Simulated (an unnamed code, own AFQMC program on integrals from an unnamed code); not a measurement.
**SiGeC (triplet): AFQMC on the coupled-cluster ladder, cc-pVDZ**

Aim: compute SiGeC (triplet) with auxiliary-field quantum Monte Carlo on the same integrals as coupled cluster, and set the energies side by side.

Program: unnamed code, Gaussian basis, and an in-house AFQMC program on its integrals; all values are calculated. Level of theory: cc-pVDZ, frozen cores. These are calculated values, not measurements.

To be run: PBE (unrestricted); CCSD(T) on UHF; CCSDT(Q) on UHF; CCSD(T) on UHF; r2SCAN (unrestricted); PBE0 (unrestricted); B3LYP (unrestricted); wB97M-V (unrestricted); B2PLYP (unrestricted); Phaseless AFQMC, single-determinant trial on UHF; Free-projection AFQMC, CISD trial on UHF; CCSD(T) on ROHF; CCSDT(Q) on ROHF; Phaseless AFQMC, single-determinant trial on ROHF.

4 further runs of the same task are left out: 4 that didn't finish.

### Step 1. The system

The geometry is a PBE0/def2-TZVP stationary point (not a proven minimum) of the parent state, kept for this charge and spin. No spin-orbit coupling is included. The filled d shell of Ge may be among the frozen orbitals whatever the setting's name suggests; the logs give the count.

3 atoms, charge 0, spin multiplicity 3.

Atoms are counted from 1 here; the program's logs count them from 0.

Bond lengths: C1–Ge2 1.768 Å, C1–Si3 1.685 Å. Angles: Ge2–C1–Si3 180.0°.

### Step 2. PBE (unrestricted)

File in.yaml:

```yaml
crystal:
  periodic: [false, false, false]
  atoms:
    - {symbol: C, position_ang: [0.000000, 0.000000, 0.027600]}
    - {symbol: Ge, position_ang: [0.000000, 0.000000, -1.740100]}
    - {symbol: Si, position_ang: [0.000000, 0.000000, 1.712500]}
basis:
  gaussian: {orbitals: cc-pVDZ}
magnetization: {spin_polarized: true, initial_magnetization: 2}
hamiltonian: {xc: {name: PBE}}
output: {orbitals: {seedname: orbitals}}
```

Run with:

```
$ dft run in.yaml --threads 1 --pin off --events-out ev --progress --plain --max-ram 5632MiB --backend cpu
```

Log:

```text
Functional definition: PBE
  name "PBE"
  cite "Perdew, Burke & Ernzerhof, Phys. Rev. Lett. 77, 3865 (1996) doi:10.1103/PhysRevLett.77.3865"
  parent pbe
  parameter kappa = 0.804
  parameter beta = 0.06672455060314922
  exchange = pbe_x(kappa = kappa, mu = beta*pi^2/3)
  correlation = pbe_c(beta = beta)
647 factors; integrals over basis functions are off by at most 9.3e-4 eV
mean field evaluation 1: about -65396.5239 eV, gradient 5.5e1 eV
mean field evaluation 2: about -65311.0670 eV, gradient 8.7e1 eV
mean field evaluation 4: about -65412.4183 eV, gradient 1.0e1 eV
mean field evaluation 8: about -65413.0640 eV, gradient 1.6e-1 eV
mean field evaluation 16: about -65413.0639 eV, gradient 1.0e-4 eV
mean field evaluation 32: about -65412.9607 eV, gradient 1.5e-2 eV
mean field evaluation 64: about -65412.6979 eV, gradient 7.2e-1 eV
mean field evaluation 96: about -65412.6504 eV, gradient 7.0e-1 eV
mean field -65413.06388274 eV, -2403.8857591234 hartree, gradient 2.5e-6 eV, S^2 2.016439; 11 other end points of the search recorded, 0 dependent functions left out
reference -65413.06391145 eV, -2403.8857601785 hartree; 27, 25 occupied and 32, 34 virtual orbitals, 647 factors
Total energy: -65413.06391145 eV, -2403.8857601785 hartree
```

Wall time 7 s (1 thread of AMD EPYC 7R13 (Zen 3), shared host).

From the report: ⟨S²⟩ of the determinant 2.016 (pure triplet: 2.00).

### Step 3. CCSD(T) on UHF

Edit in.yaml of step 2 so:

```diff
@@ -9,3 +9,2 @@
 magnetization: {spin_polarized: true, initial_magnetization: 2}
-hamiltonian: {xc: {name: PBE}}
-output: {orbitals: {seedname: orbitals}}
+correlation: {method: ccsd_t, electrons: outside_noble_gas, hamiltonian_folder: ham}
```

Run with:

```
$ dft run in.yaml --threads 1 --pin off --events-out ev --progress --plain --max-ram 16896MiB --backend cuda --devices 0, --max-vram 18GiB
```

Log (excerpt; [...] marks lines left out):

```text
Functional definition: HF
  name "HF"
  cite "Fock, Z. Phys. 61, 126 (1930) doi:10.1007/BF01340294"
  parent pbe
[...]
647 factors; integrals over basis functions are off by at most 9.3e-4 eV
[...]
mean field -65361.32465729 eV, -2401.9843776585 hartree, gradient 1.1e-6 eV, S^2 2.020195; 27 other end points of the search recorded, 0 dependent functions left out
determinant -65361.32465729 eV, -2401.9843776585 hartree, with singles and doubles -65368.54304953 eV, -2402.2496486802 hartree
determinant -65361.20235250 eV, -2401.9798830401 hartree, with singles and doubles -65368.37146127 eV, -2402.2433429282 hartree
determinant -65360.65683028 eV, -2401.9598354685 hartree, with singles and doubles -65368.09543946 eV, -2402.2331993135 hartree
determinant -65360.43511769 eV, -2401.9516876811 hartree, with singles and doubles -65368.07593995 eV, -2402.2324827200 hartree
[...]
determinant -65360.65683028 eV, -2401.9598354685 hartree, with singles and doubles -65368.16688288 eV, -2402.2358248108 hartree
determinant -65360.43511769 eV, -2401.9516876811 hartree, with singles and doubles -65368.15215139 eV, -2402.2352834388 hartree
determinant -65360.22336178 eV, -2401.9439057947 hartree, with singles and doubles -65368.29136795 eV, -2402.2403995530 hartree
20 core orbitals not correlated: weight in the atoms' cores, before any rotation towards them, 0.998 or more for the frozen orbitals, at most 0.001 for the correlated occupied ones
reference -65360.22336178 eV, -2401.9439057947 hartree; 7, 5 occupied and 32, 34 virtual orbitals, 647 factors
second order -7.23130334 eV of doubles, -0.00000000 eV of singles
cycle   1  -7.36625572 eV  change   -1.5e-1 eV  update   1.4e-1
[...]
cycle  16  -8.06800633 eV  change   -7.3e-6 eV  update   9.6e-6
perturbative correction -0.60481150 eV, -0.0222264127 hartree
WARN: these amplitudes may be one of several solutions (largest doubles amplitude 0.11, level shift 0.05 eV)
Total energy: -65368.89617961 eV, -2402.2626259713 hartree
```

It took 8.5 s on 1 × NVIDIA H100 80GB HBM3 with 1 thread of AMD EPYC 7R13 (Zen 3), shared host.

From the report: ⟨S²⟩ of the determinant 2.301 (pure triplet: 2.00); correlation -8.6728 eV; T1 0.056; largest double amplitude 0.11. The report flags that the cluster equations may have other roots.

This run also writes the integrals to the folder ham.

### Step 4. CCSDT(Q) on UHF

Edit in.yaml of step 3 so:

```diff
@@ -9,2 +9,2 @@
 magnetization: {spin_polarized: true, initial_magnetization: 2}
-correlation: {method: ccsd_t, electrons: outside_noble_gas, hamiltonian_folder: ham}
+correlation: {method: ccsdt_q, electrons: outside_noble_gas}
```

Same command.

Log (excerpt; [...] marks lines left out):

```text
Functional definition: HF
  name "HF"
  cite "Fock, Z. Phys. 61, 126 (1930) doi:10.1007/BF01340294"
  parent pbe
[...]
1119 factors; integrals over basis functions are off by at most 1.5e-7 eV
[...]
mean field -65361.32479190 eV, -2401.9843826052 hartree, gradient 1.7e-6 eV, S^2 2.020196; 29 other end points of the search recorded, 0 dependent functions left out
determinant -65361.32479190 eV, -2401.9843826052 hartree, with singles and doubles -65368.54320414 eV, -2402.2496543623 hartree
determinant -65361.20249290 eV, -2401.9798881998 hartree, with singles and doubles -65368.37162002 eV, -2402.2433487622 hartree
determinant -65360.65697720 eV, -2401.9598408675 hartree, with singles and doubles -65368.09558282 eV, -2402.2332045820 hartree
determinant -65360.43525429 eV, -2401.9516927009 hartree, with singles and doubles -65368.07608778 eV, -2402.2324881524 hartree
[...]
determinant -65360.65697720 eV, -2401.9598408675 hartree, with singles and doubles -65368.16702791 eV, -2402.2358301408 hartree
determinant -65360.43525429 eV, -2401.9516927009 hartree, with singles and doubles -65368.15229907 eV, -2402.2352888657 hartree
determinant -65360.22349872 eV, -2401.9439108273 hartree, with singles and doubles -65368.29151599 eV, -2402.2404049932 hartree
20 core orbitals not correlated: weight in the atoms' cores, before any rotation towards them, 0.998 or more for the frozen orbitals, at most 0.001 for the correlated occupied ones
reference -65360.22349872 eV, -2401.9439108273 hartree; 7, 5 occupied and 32, 34 virtual orbitals, 1119 factors
second order -7.23132140 eV of doubles, -0.00000000 eV of singles
cycle   1  -7.36627166 eV  change   -1.5e-1 eV  update   1.6e-1
[...]
cycle  24  -8.72239714 eV  change   -1.4e-6 eV  update   1.0e-6
perturbative correction -0.09118857 eV, -0.0033511182 hartree
WARN: these amplitudes may be one of several solutions (largest doubles amplitude 0.16, level shift 0.05 eV)
Total energy: -65369.03708443 eV, -2402.2678041280 hartree
```

Run time: 11 s. Hardware: 1 × NVIDIA H100 80GB HBM3 with 1 thread of AMD EPYC 7R13 (Zen 3), shared host.

From the report: ⟨S²⟩ of the determinant 2.301 (pure triplet: 2.00); correlation -8.8136 eV; T1 0.062; largest double amplitude 0.16. The report flags that the cluster equations may have other roots.

### Step 5. CCSD(T) on UHF

Edit in.yaml of step 4 so:

```diff
@@ -7,4 +7,4 @@
 basis:
-  gaussian: {orbitals: cc-pVDZ}
+  gaussian: {orbitals: def2-TZVPP}
 magnetization: {spin_polarized: true, initial_magnetization: 2}
-correlation: {method: ccsdt_q, electrons: outside_noble_gas}
+correlation: {method: ccsd_t, electrons: outside_noble_gas}
```

Launched as before.

Log (excerpt; [...] marks lines left out):

```text
Functional definition: HF
  name "HF"
  cite "Fock, Z. Phys. 61, 126 (1930) doi:10.1007/BF01340294"
  parent pbe
[...]
774 factors; integrals over basis functions are off by at most 1.2e-3 eV
[...]
mean field -65362.67468276 eV, -2402.0339901792 hartree, gradient 2.3e-6 eV, S^2 2.026337; 29 other end points of the search recorded, 0 dependent functions left out
determinant -65362.67468276 eV, -2402.0339901792 hartree, with singles and doubles -65371.29808489 eV, -2402.3508943623 hartree
determinant -65362.55777667 eV, -2402.0296939596 hartree, with singles and doubles -65371.12670308 eV, -2402.3445961971 hartree
determinant -65361.96853957 eV, -2402.0080398958 hartree, with singles and doubles -65370.66052147 eV, -2402.3274643389 hartree
determinant -65361.78058154 eV, -2402.0011325653 hartree, with singles and doubles -65370.68577162 eV, -2402.3283922646 hartree
[...]
determinant -65359.17907371 eV, -2401.9055289161 hartree, with singles and doubles -65367.65483873 eV, -2402.2170075355 hartree
determinant -65362.67468276 eV, -2402.0339901792 hartree, with singles and doubles -65371.19411787 eV, -2402.3470736447 hartree
determinant -65362.55777667 eV, -2402.0296939596 hartree, with singles and doubles -65371.03195821 eV, -2402.3411143872 hartree
determinant -65361.56294683 eV, -2401.9931346374 hartree, with singles and doubles -65370.89772156 eV, -2402.3361812813 hartree
20 core orbitals not correlated: weight in the atoms' cores, before any rotation towards them, 0.998 or more for the frozen orbitals, at most 0.001 for the correlated occupied ones
reference -65362.67468276 eV, -2402.0339901792 hartree; 7, 5 occupied and 94, 96 virtual orbitals, 774 factors
second order -7.63042013 eV of doubles, -0.00000000 eV of singles
cycle   1  -8.51943560 eV  change   -4.9e-7 eV  update   1.7e-6
perturbative correction -0.50608137 eV, -0.0185981473 hartree
Total energy: -65371.70019972 eV, -2402.3656718100 hartree
```

Wall time 17 s (1 × NVIDIA H100 80GB HBM3 with 1 thread of AMD EPYC 7R13 (Zen 3), shared host).

From the report: ⟨S²⟩ of the determinant 2.026 (pure triplet: 2.00); correlation -9.0255 eV; T1 0.023; largest double amplitude 0.07.

### Step 6. r2SCAN (unrestricted)

Edit in.yaml of step 5 so:

```diff
@@ -7,4 +7,4 @@
 basis:
-  gaussian: {orbitals: def2-TZVPP}
+  gaussian: {orbitals: cc-pVDZ}
 magnetization: {spin_polarized: true, initial_magnetization: 2}
-correlation: {method: ccsd_t, electrons: outside_noble_gas}
+hamiltonian: {xc: {name: r2SCAN}}
```

Run with:

```
$ dft run in.yaml --threads 1 --pin off --events-out ev --progress --plain --max-ram 5632MiB --backend cpu
```

Log (excerpt; [...] marks lines left out):

```text
Functional definition: r2SCAN
  name "r2SCAN"
  cite "Furness, Kaplan, Ning, Perdew & Sun, J. Phys. Chem. Lett. 11, 8208 (2020) doi:10.1021/acs.jpclett.0c02405"
  cite "Furness, Kaplan, Ning, Perdew & Sun, J. Phys. Chem. Lett. 11, 9248 (2020) doi:10.1021/acs.jpclett.0c03077"
  parent r2scan
[...]
647 factors; integrals over basis functions are off by at most 9.3e-4 eV
[...]
mean field -65425.12877840 eV, -2404.3291358613 hartree, gradient 3.0e-6 eV, S^2 2.011937; 8 other end points of the search recorded, 0 dependent functions left out
reference -65425.12878818 eV, -2404.3291362205 hartree; 27, 25 occupied and 32, 34 virtual orbitals, 647 factors
Total energy: -65425.12878818 eV, -2404.3291362205 hartree
```

Run time: 30 s. Hardware: 1 thread of AMD EPYC 7R13 (Zen 3), shared host.

From the report: ⟨S²⟩ of the determinant 2.012 (pure triplet: 2.00).

### Step 7. PBE0 (unrestricted)

Edit in.yaml of step 6 so:

```diff
@@ -9,2 +9,3 @@
 magnetization: {spin_polarized: true, initial_magnetization: 2}
-hamiltonian: {xc: {name: r2SCAN}}
+hamiltonian: {xc: {name: PBE0}}
+output: {orbitals: {seedname: orbitals}}
```

Launched as before.

Log (excerpt; [...] marks lines left out):

```text
Functional definition: PBE0
  name "PBE0"
  cite "Adamo & Barone, J. Chem. Phys. 110, 6158 (1999) doi:10.1063/1.478522"
  cite "Perdew, Burke & Ernzerhof, Phys. Rev. Lett. 77, 3865 (1996) doi:10.1103/PhysRevLett.77.3865"
  parent pbe
[...]
647 factors; integrals over basis functions are off by at most 9.3e-4 eV
[...]
mean field -65415.04839160 eV, -2403.9586884789 hartree, gradient 1.8e-6 eV, S^2 2.007651; 7 other end points of the search recorded, 0 dependent functions left out
reference -65415.04841366 eV, -2403.9586892896 hartree; 27, 25 occupied and 32, 34 virtual orbitals, 647 factors
Total energy: -65415.04841366 eV, -2403.9586892896 hartree
```

Run time: 11 s. Hardware: 1 thread of AMD EPYC 7R13 (Zen 3), shared host.

From the report: ⟨S²⟩ of the determinant 2.008 (pure triplet: 2.00).

### Step 8. B3LYP (unrestricted)

Edit in.yaml of step 7 so:

```diff
@@ -9,3 +9,2 @@
 magnetization: {spin_polarized: true, initial_magnetization: 2}
-hamiltonian: {xc: {name: PBE0}}
-output: {orbitals: {seedname: orbitals}}
+hamiltonian: {xc: {name: B3LYP}}
```

The command is unchanged.

Log (excerpt; [...] marks lines left out):

```text
Functional definition: B3LYP
  name "B3LYP"
  cite "Stephens, Devlin, Chabalowski & Frisch, J. Phys. Chem. 98, 11623 (1994) doi:10.1021/j100096a001"
  cite "Becke, Phys. Rev. A 38, 3098 (1988) doi:10.1103/PhysRevA.38.3098"
  cite "Lee, Yang & Parr, Phys. Rev. B 37, 785 (1988) doi:10.1103/PhysRevB.37.785"
  cite "Vosko, Wilk & Nusair, Can. J. Phys. 58, 1200 (1980) doi:10.1139/p80-159"
[...]
647 factors; integrals over basis functions are off by at most 9.3e-4 eV
[...]
mean field -65428.59178062 eV, -2404.4563988454 hartree, gradient 3.8e-6 eV, S^2 2.005393; 10 other end points of the search recorded, 0 dependent functions left out
reference -65428.59197830 eV, -2404.4564061100 hartree; 27, 25 occupied and 32, 34 virtual orbitals, 647 factors
Total energy: -65428.59197830 eV, -2404.4564061100 hartree
```

It took 14 s on 1 thread of AMD EPYC 7R13 (Zen 3), shared host.

From the report: ⟨S²⟩ of the determinant 2.005 (pure triplet: 2.00).

### Step 9. wB97M-V (unrestricted)

Edit in.yaml of step 8 so:

```diff
@@ -9,2 +9,3 @@
 magnetization: {spin_polarized: true, initial_magnetization: 2}
-hamiltonian: {xc: {name: B3LYP}}
+hamiltonian: {xc: {name: wB97M-V}}
+output: {orbitals: {seedname: orbitals}}
```

Launched as before.

Log (excerpt; [...] marks lines left out):

```text
Functional definition: wB97M-V
  name "wB97M-V"
  cite "Mardirossian & Head-Gordon, J. Chem. Phys. 144, 214110 (2016) doi:10.1063/1.4952647"
  cite "Becke, J. Chem. Phys. 107, 8554 (1997) doi:10.1063/1.475007"
  cite "Vydrov & Van Voorhis, J. Chem. Phys. 133, 244103 (2010) doi:10.1063/1.3521275"
  # Of w^i u^j: cxij and so on, Table III.
[...]
  gx(w, u) = 1 - cx + cx01*u + cx10*w
  gss(w, u) = css00 + css04*u^4 + css10*w + css20*w^2 + css43*w^4*u^3
  gos(w, u) = cos00 + cos10*w + (cos20 + cos21*u)*w^2 + (cos60 + cos61*u)*w^6
[...]
      + integral(e_c_pw_mod_opposite_spin*gos(b97_w_opposite, b97_u_opposite)) + vv10(b, c)
647 factors; integrals over basis functions are off by at most 9.3e-4 eV
182 factors; integrals over basis functions are off by at most 1.5e-5 eV
[...]
mean field -65422.99229765 eV, -2404.2506216416 hartree, gradient 1.4e-5 eV, S^2 2.004105; 4 other end points of the search recorded, 0 dependent functions left out
reference -65422.99232927 eV, -2404.2506228038 hartree; 27, 25 occupied and 32, 34 virtual orbitals, 647 factors
Total energy: -65422.99232927 eV, -2404.2506228038 hartree
```

It took 23 s on 1 thread of AMD EPYC 7R13 (Zen 3), shared host.

From the report: ⟨S²⟩ of the determinant 2.004 (pure triplet: 2.00).

### Step 10. B2PLYP (unrestricted)

Edit in.yaml of step 9 so:

```diff
@@ -9,3 +9,3 @@
 magnetization: {spin_polarized: true, initial_magnetization: 2}
-hamiltonian: {xc: {name: wB97M-V}}
-output: {orbitals: {seedname: orbitals}}
+hamiltonian: {xc: {name: B2PLYP}}
+correlation: {electrons: outside_noble_gas}
```

Launched as before.

Log (excerpt; [...] marks lines left out):

```text
Functional definition: B2PLYP
  name "B2PLYP"
  cite "Grimme, J. Chem. Phys. 124, 034108 (2006) doi:10.1063/1.2148954"
  cite "Becke, Phys. Rev. A 38, 3098 (1988) doi:10.1103/PhysRevA.38.3098"
  cite "Lee, Yang & Parr, Phys. Rev. B 37, 785 (1988) doi:10.1103/PhysRevB.37.785"
[...]
647 factors; integrals over basis functions are off by at most 9.3e-4 eV
[...]
mean field -65408.78278996 eV, -2403.7284318656 hartree, gradient 3.0e-6 eV, S^2 2.009249; 9 other end points of the search recorded, 0 dependent functions left out
20 core orbitals not correlated: weight in the atoms' cores, before any rotation towards them, 0.998 or more for the frozen orbitals, at most 0.001 for the correlated occupied ones
reference -65408.78291606 eV, -2403.7284364996 hartree; 7, 5 occupied and 32, 34 virtual orbitals, 647 factors
second order -8.17761530 eV of doubles, -0.00000000 eV of singles
Total energy: -65410.99087219 eV, -2403.8095773908 hartree
```

Wall time 14 s (1 thread of AMD EPYC 7R13 (Zen 3), shared host).

From the report: ⟨S²⟩ of the determinant 2.009 (pure triplet: 2.00).

### Step 11. Phaseless AFQMC, single-determinant trial on UHF

It reads the integrals that the CCSD(T) run on this determinant wrote.

Run with:

```
$ afqmc ham --method phaseless --trial hf --walkers 4000 --populations 20 --least-time 40 --time-step 0.005 --steps-per-block 20 --equilibration-blocks 112 --max-blocks 4000 --target-error 0.0010500000000000002 --factor-cut 1e-05 --start spin_pure --seed 6398 --taylor-order 6
```

Log:

```text
orbitals 39  electrons 7 5  factors 301 of 647
reference energy -2401.94390579 Eh
CCSD correlation -0.29649420 Eh in 17 cycles, weight of the determinant in the CISD state 0.7527
energy of the start -2401.949908 Eh
 block  time / (1/Eh)  mean weight  energy / Eh
     1     0.100  1.0008  -2401.998289
     2     0.200  1.0014  -2402.038231
     3     0.300  1.0016  -2402.068076
     4     0.400  1.0014  -2402.095457
     5     0.500  1.0015  -2402.119524
     6     0.600  1.0015  -2402.134854
     7     0.700  1.0011  -2402.147291
     8     0.800  1.0009  -2402.161213
     9     0.900  1.0008  -2402.175080
    10     1.000  1.0006  -2402.184145
    11     1.100  1.0011  -2402.192543
    16     1.600  1.0002  -2402.222145
    21     2.100  1.0004  -2402.237749
    26     2.600  0.9998  -2402.241115
    31     3.100  1.0001  -2402.247345
    36     3.600  0.9999  -2402.254676
    41     4.100  0.9997  -2402.255328
    46     4.600  1.0002  -2402.252826
    51     5.100  0.9997  -2402.250557
    56     5.600  1.0001  -2402.254070
    61     6.100  0.9997  -2402.257318
    66     6.600  1.0001  -2402.264803
    71     7.100  1.0000  -2402.267037
    76     7.600  0.9997  -2402.256629
    81     8.100  1.0001  -2402.263114
    86     8.600  1.0002  -2402.262100
    91     9.100  0.9997  -2402.251456
    96     9.600  0.9997  -2402.260328
   101    10.100  0.9998  -2402.259279
   106    10.600  1.0000  -2402.260937
   111    11.100  1.0003  -2402.252236
   116    11.600  0.9999  -2402.256905
   121    12.100  1.0003  -2402.255211
   126    12.600  0.9999  -2402.258301
   131    13.100  0.9998  -2402.253716
   136    13.600  0.9999  -2402.267540
   141    14.100  0.9999  -2402.257857
   146    14.600  0.9998  -2402.258863
   151    15.100  1.0000  -2402.253805
   156    15.600  1.0001  -2402.255206
   161    16.100  1.0000  -2402.255427
   166    16.600  1.0000  -2402.256655
   171    17.100  0.9997  -2402.248373
   176    17.600  1.0002  -2402.257233
   181    18.100  1.0002  -2402.256553
   186    18.600  0.9999  -2402.262657
   191    19.100  1.0004  -2402.254672
   196    19.600  0.9999  -2402.251925
   201    20.100  1.0000  -2402.253605
error from the spread of 20 populations
energy -2402.256680 +/- 0.001028 Eh
```

Energy -65368.7344 ± 0.0280 eV. Caveats: constraint bias not in the error; other roots.

### Step 12. Free-projection AFQMC, CISD trial on UHF

It reads the integrals that the CCSD(T) run on this determinant wrote.

Run with:

```
$ afqmc ham --method free --trial cisd --walkers 4000 --time-step 0.03 --max-blocks 4000 --target-error 0.00042 --factor-cut 1e-05 --seed 9381 --times 0,0.21,0.42,0.81,1.2,1.8,2.4,3 --taylor-order 8
```

Log:

```text
orbitals 39  electrons 7 5  factors 301 of 647
reference energy -2401.94390579 Eh
CCSD correlation -0.29649420 Eh in 17 cycles, weight of the determinant in the CISD state 0.7527
repeat  energy at the last time / Eh  error
    10  -2402.264846  0.000472
    20  -2402.264636  0.000367
    30  -2402.264799  0.000280
time / (1/Eh)  energy / Eh  error  mean overlap
  0.00  -2402.240439  0.000086  1.3286
  0.21  -2402.248368  0.000102  1.3297
  0.42  -2402.253192  0.000121  1.3320
  0.81  -2402.258237  0.000141  1.3379
  1.20  -2402.261033  0.000189  1.3431
  1.80  -2402.263266  0.000201  1.3564
  2.40  -2402.263857  0.000207  1.3823
  3.00  -2402.264781  0.000271  1.4037
energy -2402.264781 +/- 0.000271 Eh
```

Energy -65368.9548 ± 0.0074 eV. The run doesn't count as converged. Caveats: remainder of the start not in the error; start not forgotten; start is not spin pure; other roots.

[end of part 1 of 2]
